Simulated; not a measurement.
**C6H2O2S2: geometry**

Wanted for C6H2O2S2: geometry.

Program: an electronic-structure code. Level of theory: the levels named in each step. These are calculated values, not measurements.

## Step 1: The starting structure

Bond lengths: C1–C2 1.204 Å, C2–C3 1.360 Å, C3–C4 1.204 Å, O5–C6 1.153 Å, C6–S7 1.539 Å, O8–C9 1.154 Å, C9–S10 1.538 Å, C1–H11 1.048 Å, C4–H12 1.048 Å. Angles: C1–C2–C3 179.4°, C2–C1–H11 179.7°, C2–C3–C4 179.3°, C3–C4–H12 179.5°, O5–C6–S7 179.1°, O8–C9–S10 179.4°.

Structure file:

```xyz
12

C     2.0728    1.2313    0.7896
C     0.9233    1.5515    0.6296
C    -0.3783    1.9001    0.4422
C    -1.5326    2.1958    0.2713
O     0.6017    1.5356   -2.7508
C     0.3520    0.4789   -2.3624
S     0.0240   -0.9402   -1.8655
O     1.1682   -1.7162    1.8974
C     0.0360   -1.5175    1.7964
S    -1.4758   -1.2645    1.6710
H     3.0726    0.9520    0.9345
H    -2.5371    2.4593    0.1294
```

## Step 2: A rough first relaxation, PBE-D4/def2-SVP

The input, input.yaml:

```yaml
crystal:
  periodic: [false, false, false]
  atoms:
    - { symbol: C, position_ang: [2.07278, 1.23134, 0.78958] }
    - { symbol: C, position_ang: [0.92331, 1.55147, 0.62958] }
    - { symbol: C, position_ang: [-0.37826, 1.9001, 0.4422] }
    - { symbol: C, position_ang: [-1.53255, 2.19581, 0.27134] }
    - { symbol: O, position_ang: [0.60165, 1.53559, -2.75084] }
    - { symbol: C, position_ang: [0.35203, 0.4789, -2.36237] }
    - { symbol: S, position_ang: [0.024, -0.94018, -1.86546] }
    - { symbol: O, position_ang: [1.16817, -1.71615, 1.8974] }
    - { symbol: C, position_ang: [0.03595, -1.51752, 1.79641] }
    - { symbol: S, position_ang: [-1.47576, -1.2645, 1.671] }
    - { symbol: H, position_ang: [3.07263, 0.95198, 0.93455] }
    - { symbol: H, position_ang: [-2.53713, 2.45926, 0.12936] }
basis:
  gaussian: { orbitals: def2-SVP }
hamiltonian:
  xc: pbe
  dispersion: d4
relax:
  f_tol: 0.03
  max_steps: 200
```

Launch:

```bash
> dft run input.yaml --threads 4 --pin off --max-ram 10240MiB --backend cpu --events-out ev --progress --plain --runs-dir out
```

The runs that follow: Relaxation, PBE0-D4/def2-TZVP.

Q: Predict the outcome of this session. Wanted: C1–C2 at PBE0-D4/def2-TZVP; C2–C3 at PBE0-D4/def2-TZVP; C3–C4 at PBE0-D4/def2-TZVP.

**Answer**, as computed:

```
                  quantity    value
C1–C2 at PBE0-D4/def2-TZVP  1.205 Å
C2–C3 at PBE0-D4/def2-TZVP  1.364 Å
C3–C4 at PBE0-D4/def2-TZVP  1.204 Å
```

What this shows: The geometry at PBE0-D4/def2-TZVP gives a rotational constant A of 846.06 MHz for the commonest isotopes; measured is 856.51 MHz (“The most stable isomer of H2C4-(OCS)2 van der Waals complex: Theory and experiment agree on a structure with C2 symmetry”, 2019, arxiv:1907.05822), a miss of -1.2 %. Ground-state constants hold zero-point motion.

**Sources of the measured values.**

From “The most stable isomer of H2C4-(OCS)2 van der Waals complex: Theory and experiment agree on a structure with C2 symmetry”, 2019, arxiv:1907.05822, for the gas of C6H2O2S2: rotational constant 856.51 ± 0.12 MHz.

Time and hardware: of two timed runs behind this (inputs of 12 atoms), the shorter took 2.2 min of wall time and the longer 3.7 min, on 4 threads of Arm Neoverse N1. Of these: PBE0-D4/def2-TZVP relaxation, 3.7 min. The hosts were shared, and the program was a development build.
